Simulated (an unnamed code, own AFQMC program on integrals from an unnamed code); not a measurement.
# GeH₂O (singlet): quantum Monte Carlo beside coupled cluster, cc-pVDZ

How near does AFQMC come to the top of the ladder for GeH₂O (singlet)?

Method: cc-pVDZ, frozen cores; program: unnamed code, Gaussian basis, and an in-house AFQMC program on its integrals; all values are calculated.

The runs, in order: PBE (unrestricted); r2SCAN (unrestricted); PBE0 (unrestricted); B3LYP (unrestricted); wB97M-V (unrestricted); B2PLYP (unrestricted); CCSD(T) on RHF; CCSDT(Q) on RHF; Phaseless AFQMC, CISD trial on RHF; Phaseless AFQMC, single-determinant trial on RHF; Free-projection AFQMC, CISD trial on RHF; Phaseless AFQMC, CISD trial on RHF; UHF.

1 further run of the same task is left out (it didn't finish).

### Step 1. The system

The geometry is a PBE0/def2-TZVP stationary point (not a proven minimum). No spin-orbit coupling is included. The filled d shell of Ge may be among the frozen orbitals whatever the setting's name suggests; the logs give the count.

4 atoms, charge 0, spin multiplicity 1.

Atoms are counted from 1 here; the program's logs count them from 0.

Bond lengths: Ge1–O2 1.791 Å, Ge1–H3 1.599 Å, O2–H4 0.961 Å. Angles: O2–Ge1–H3 92.3°, Ge1–O2–H4 111.5°.

### Step 2. PBE (unrestricted)

Input file in.yaml:

```yaml
crystal:
  periodic: [false, false, false]
  atoms:
    - {symbol: Ge, position_ang: [0.000000, -0.045054, 0.336205]}
    - {symbol: O, position_ang: [0.000000, 0.151798, -1.443563]}
    - {symbol: H, position_ang: [0.000000, 1.535873, 0.576619]}
    - {symbol: H, position_ang: [0.000000, -0.698502, -1.891995]}
basis:
  gaussian: {orbitals: cc-pVDZ}
magnetization: {spin_polarized: true, initial_magnetization: 0}
hamiltonian: {xc: {name: PBE}}
output: {orbitals: {seedname: orbitals}}
```

On the command line:

```sh
> dft run in.yaml --threads 1 --pin off --events-out ev --progress --plain --max-ram 1843MiB
```

Standard output:

```text
Functional definition: PBE
  name "PBE"
  cite "Perdew, Burke & Ernzerhof, Phys. Rev. Lett. 77, 3865 (1996) doi:10.1103/PhysRevLett.77.3865"
  parent pbe
  parameter kappa = 0.804
  parameter beta = 0.06672455060314922
  exchange = pbe_x(kappa = kappa, mu = beta*pi^2/3)
  correlation = pbe_c(beta = beta)
626 factors; their error is unknown
mean field evaluation 1: about -58580.0273 eV, gradient 4.0e1 eV
mean field evaluation 2: about -58497.2154 eV, gradient 1.2e2 eV
mean field evaluation 4: about -58585.5584 eV, gradient 7.3e0 eV
mean field evaluation 8: about -58585.9767 eV, gradient 1.8e-1 eV
mean field evaluation 16: about -58585.9608 eV, gradient 1.2e-5 eV
mean field -58585.96077029 eV, -2152.9943473176 hartree, gradient 1.2e-5 eV, S^2 0.000000; 0 other end points of the search recorded, 0 dependent functions left out
reference -58585.96079633 eV, -2152.9943482747 hartree; 21, 21 occupied and 30, 30 virtual orbitals, 626 factors
Total energy: -58585.96079633 eV, -2152.9943482747 hartree
```

Run time: 2.3 s. Hardware: 1 thread of Arm Neoverse N1, shared host.

From the report: ⟨S²⟩ of the determinant 0.000 (pure singlet: 0.00).

### Step 3. r2SCAN (unrestricted)

Edit in.yaml of step 2 so:

```diff
@@ -10,3 +10,2 @@
 magnetization: {spin_polarized: true, initial_magnetization: 0}
-hamiltonian: {xc: {name: PBE}}
-output: {orbitals: {seedname: orbitals}}
+hamiltonian: {xc: {name: r2SCAN}}
```

Launched as before.

Standard output:

```text
Functional definition: r2SCAN
  name "r2SCAN"
  cite "Furness, Kaplan, Ning, Perdew & Sun, J. Phys. Chem. Lett. 11, 8208 (2020) doi:10.1021/acs.jpclett.0c02405"
  cite "Furness, Kaplan, Ning, Perdew & Sun, J. Phys. Chem. Lett. 11, 9248 (2020) doi:10.1021/acs.jpclett.0c03077"
  parent r2scan
  parameter k0 = 0.174
  parameter k1 = 0.065
  parameter a1 = 4.9479
  exchange = r2scan_x(k0 = k0, k1 = k1, a1 = a1)
  correlation = r2scan_c
626 factors; their error is unknown
mean field evaluation 1: about -58590.3572 eV, gradient 3.7e1 eV
mean field evaluation 2: about -58528.7023 eV, gradient 1.1e2 eV
mean field evaluation 4: about -58595.1848 eV, gradient 4.3e0 eV
mean field evaluation 8: about -58595.3198 eV, gradient 7.3e-2 eV
mean field evaluation 16: about -58595.1225 eV, gradient 1.7e0 eV
mean field -58595.31986682 eV, -2153.3382877714 hartree, gradient 3.3e-5 eV, S^2 0.000000; 1 other end points of the search recorded, 0 dependent functions left out
reference -58595.31987561 eV, -2153.3382880944 hartree; 21, 21 occupied and 30, 30 virtual orbitals, 626 factors
Total energy: -58595.31987561 eV, -2153.3382880944 hartree
```

Wall time 6 s (1 thread of Arm Neoverse N1, shared host).

From the report: ⟨S²⟩ of the determinant 0.000 (pure singlet: 0.00).

### Step 4. PBE0 (unrestricted)

Edit in.yaml of step 3 so:

```diff
@@ -10,2 +10,3 @@
 magnetization: {spin_polarized: true, initial_magnetization: 0}
-hamiltonian: {xc: {name: r2SCAN}}
+hamiltonian: {xc: {name: PBE0}}
+output: {orbitals: {seedname: orbitals}}
```

Same command.

Standard output:

```text
Functional definition: PBE0
  name "PBE0"
  cite "Adamo & Barone, J. Chem. Phys. 110, 6158 (1999) doi:10.1063/1.478522"
  cite "Perdew, Burke & Ernzerhof, Phys. Rev. Lett. 77, 3865 (1996) doi:10.1103/PhysRevLett.77.3865"
  parent pbe
  parameter a = 0.25
  parameter kappa = 0.804
  parameter beta = 0.06672455060314922
  exchange = (1 - a)*pbe_x(kappa = kappa, mu = beta*pi^2/3) + a*exact_x
  correlation = pbe_c(beta = beta)
542 factors; integrals over basis functions are off by at most 1.4e-3 eV
mean field evaluation 1: about -58582.9644 eV, gradient 3.4e1 eV
mean field evaluation 2: about -58552.5674 eV, gradient 8.7e1 eV
mean field evaluation 4: about -58587.2611 eV, gradient 1.7e0 eV
mean field evaluation 8: about -58587.3265 eV, gradient 7.3e-2 eV
mean field evaluation 16: about -58587.3265 eV, gradient 8.3e-5 eV
mean field -58587.32651678 eV, -2153.0445375754 hartree, gradient 2.0e-5 eV, S^2 0.000000; 1 other end points of the search recorded, 0 dependent functions left out
reference -58587.32653615 eV, -2153.0445382874 hartree; 21, 21 occupied and 30, 30 virtual orbitals, 542 factors
Total energy: -58587.32653615 eV, -2153.0445382874 hartree
```

Run time: 3.7 s. Hardware: 1 thread of Arm Neoverse N1, shared host.

From the report: ⟨S²⟩ of the determinant 0.000 (pure singlet: 0.00).

### Step 5. B3LYP (unrestricted)

Edit in.yaml of step 4 so:

```diff
@@ -10,3 +10,2 @@
 magnetization: {spin_polarized: true, initial_magnetization: 0}
-hamiltonian: {xc: {name: PBE0}}
-output: {orbitals: {seedname: orbitals}}
+hamiltonian: {xc: {name: B3LYP}}
```

Launched as before.

Standard output, shortened:

```text
Functional definition: B3LYP
  name "B3LYP"
  cite "Stephens, Devlin, Chabalowski & Frisch, J. Phys. Chem. 98, 11623 (1994) doi:10.1021/j100096a001"
  cite "Becke, Phys. Rev. A 38, 3098 (1988) doi:10.1103/PhysRevA.38.3098"
  cite "Lee, Yang & Parr, Phys. Rev. B 37, 785 (1988) doi:10.1103/PhysRevB.37.785"
  cite "Vosko, Wilk & Nusair, Can. J. Phys. 58, 1200 (1980) doi:10.1139/p80-159"
[...]
542 factors; integrals over basis functions are off by at most 1.4e-3 eV
[...]
mean field -58598.06543137 eV, -2153.4391854076 hartree, gradient 3.2e-5 eV, S^2 0.000000; 1 other end points of the search recorded, 0 dependent functions left out
reference -58598.06561083 eV, -2153.4391920025 hartree; 21, 21 occupied and 30, 30 virtual orbitals, 542 factors
Total energy: -58598.06561083 eV, -2153.4391920025 hartree
```

Wall time 3.4 s (1 thread of Arm Neoverse N1, shared host).

From the report: ⟨S²⟩ of the determinant 0.000 (pure singlet: 0.00).

### Step 6. wB97M-V (unrestricted)

Edit in.yaml of step 5 so:

```diff
@@ -10,2 +10,3 @@
 magnetization: {spin_polarized: true, initial_magnetization: 0}
-hamiltonian: {xc: {name: B3LYP}}
+hamiltonian: {xc: {name: wB97M-V}}
+output: {orbitals: {seedname: orbitals}}
```

The command is unchanged.

Standard output, shortened:

```text
Functional definition: wB97M-V
  name "wB97M-V"
  cite "Mardirossian & Head-Gordon, J. Chem. Phys. 144, 214110 (2016) doi:10.1063/1.4952647"
  cite "Becke, J. Chem. Phys. 107, 8554 (1997) doi:10.1063/1.475007"
  cite "Vydrov & Van Voorhis, J. Chem. Phys. 133, 244103 (2010) doi:10.1063/1.3521275"
  # Of w^i u^j: cxij and so on, Table III.
[...]
  gx(w, u) = 1 - cx + cx01*u + cx10*w
  gss(w, u) = css00 + css04*u^4 + css10*w + css20*w^2 + css43*w^4*u^3
  gos(w, u) = cos00 + cos10*w + (cos20 + cos21*u)*w^2 + (cos60 + cos61*u)*w^6
[...]
      + integral(e_c_pw_mod_opposite_spin*gos(b97_w_opposite, b97_u_opposite)) + vv10(b, c)
542 factors; integrals over basis functions are off by at most 1.4e-3 eV
147 factors; integrals over basis functions are off by at most 4.7e-6 eV
[...]
mean field -58592.90823129 eV, -2153.2496618004 hartree, gradient 2.3e-5 eV, S^2 0.000000; 1 other end points of the search recorded, 0 dependent functions left out
reference -58592.90826221 eV, -2153.2496629364 hartree; 21, 21 occupied and 30, 30 virtual orbitals, 542 factors
Total energy: -58592.90826221 eV, -2153.2496629364 hartree
```

It took 15 s on 1 thread of Arm Neoverse N1, shared host.

From the report: ⟨S²⟩ of the determinant 0.000 (pure singlet: 0.00).

### Step 7. B2PLYP (unrestricted)

Edit in.yaml of step 6 so:

```diff
@@ -10,3 +10,3 @@
 magnetization: {spin_polarized: true, initial_magnetization: 0}
-hamiltonian: {xc: {name: wB97M-V}}
-output: {orbitals: {seedname: orbitals}}
+hamiltonian: {xc: {name: B2PLYP}}
+correlation: {electrons: outside_noble_gas}
```

Launched as before.

Standard output, shortened:

```text
Functional definition: B2PLYP
  name "B2PLYP"
  cite "Grimme, J. Chem. Phys. 124, 034108 (2006) doi:10.1063/1.2148954"
  cite "Becke, Phys. Rev. A 38, 3098 (1988) doi:10.1103/PhysRevA.38.3098"
  cite "Lee, Yang & Parr, Phys. Rev. B 37, 785 (1988) doi:10.1103/PhysRevB.37.785"
[...]
542 factors; integrals over basis functions are off by at most 1.4e-3 eV
[...]
mean field -58581.09978754 eV, -2152.8157094964 hartree, gradient 7.3e-6 eV, S^2 0.000000; 2 other end points of the search recorded, 0 dependent functions left out
15 core orbitals not correlated: weight in the atoms' cores, before any rotation towards them, 0.993 or more for the frozen orbitals, at most 0.010 for the correlated occupied ones
reference -58581.09990062 eV, -2152.8157136522 hartree; 6, 6 occupied and 30, 30 virtual orbitals, 542 factors
second order -9.30157182 eV of doubles, -0.00000000 eV of singles
Total energy: -58583.61132501 eV, -2152.9080067963 hartree
```

Wall time 4.3 s (1 thread of Arm Neoverse N1, shared host).

From the report: ⟨S²⟩ of the determinant 0.000 (pure singlet: 0.00).

### Step 8. CCSD(T) on RHF

Edit in.yaml of step 7 so:

```diff
@@ -9,4 +9,3 @@
   gaussian: {orbitals: cc-pVDZ}
-magnetization: {spin_polarized: true, initial_magnetization: 0}
-hamiltonian: {xc: {name: B2PLYP}}
-correlation: {electrons: outside_noble_gas}
+magnetization: {spin_polarized: false}
+correlation: {method: ccsd_t, electrons: outside_noble_gas, hamiltonian_folder: ham}
```

Same command.

Standard output, shortened:

```text
Functional definition: HF
  name "HF"
  cite "Fock, Z. Phys. 61, 126 (1930) doi:10.1007/BF01340294"
  parent pbe
[...]
542 factors; integrals over basis functions are off by at most 1.4e-3 eV
[...]
mean field -58541.32826422 eV, -2151.3541329727 hartree, gradient 2.5e-6 eV, S^2 0.000000; 0 other end points of the search recorded, 0 dependent functions left out
15 core orbitals not correlated: weight in the atoms' cores, before any rotation towards them, 0.995 or more for the frozen orbitals, at most 0.007 for the correlated occupied ones
reference -58541.32826422 eV, -2151.3541329727 hartree; 6, 6 occupied and 30, 30 virtual orbitals, 542 factors
second order -7.45169541 eV of doubles, -0.00000000 eV of singles
cycle   1  -7.66707541 eV  change   -2.2e-1 eV  update   9.4e-2
[...]
cycle  10  -8.02545131 eV  change    1.0e-5 eV  update   1.1e-5
perturbative correction -0.20472478 eV, -0.0075234969 hartree
Total energy: -58549.55844031 eV, -2151.6565863653 hartree
```

Wall time 1.5 s (1 thread of Arm Neoverse N1, shared host).

From the report: correlation -8.2302 eV; T1 0.021; largest double amplitude 0.07.

This run also writes the integrals to the folder ham.

### Step 9. CCSDT(Q) on RHF

Edit in.yaml of step 8 so:

```diff
@@ -10,2 +10,2 @@
 magnetization: {spin_polarized: false}
-correlation: {method: ccsd_t, electrons: outside_noble_gas, hamiltonian_folder: ham}
+correlation: {method: ccsdt_q, electrons: outside_noble_gas}
```

The command is unchanged.

Standard output, shortened:

```text
Functional definition: HF
  name "HF"
  cite "Fock, Z. Phys. 61, 126 (1930) doi:10.1007/BF01340294"
  parent pbe
[...]
978 factors; integrals over basis functions are off by at most 1.6e-7 eV
[...]
mean field -58541.32849819 eV, -2151.3541415707 hartree, gradient 1.5e-6 eV, S^2 0.000000; 0 other end points of the search recorded, 0 dependent functions left out
15 core orbitals not correlated: weight in the atoms' cores, before any rotation towards them, 0.995 or more for the frozen orbitals, at most 0.007 for the correlated occupied ones
reference -58541.32849819 eV, -2151.3541415707 hartree; 6, 6 occupied and 30, 30 virtual orbitals, 978 factors
second order -7.45172823 eV of doubles, -0.00000000 eV of singles
cycle   1  -7.66708010 eV  change   -2.2e-1 eV  update   1.0e-1
[...]
cycle  16  -8.24767038 eV  change   -7.2e-7 eV  update   6.1e-7
perturbative correction -0.02615625 eV, -0.0009612244 hartree
Total energy: -58549.60232482 eV, -2151.6581990913 hartree
```

Wall time 13 s (1 thread of Arm Neoverse N1, shared host).

From the report: correlation -8.2738 eV; T1 0.022; largest double amplitude 0.08.

(Continued in part 2 of 2.)
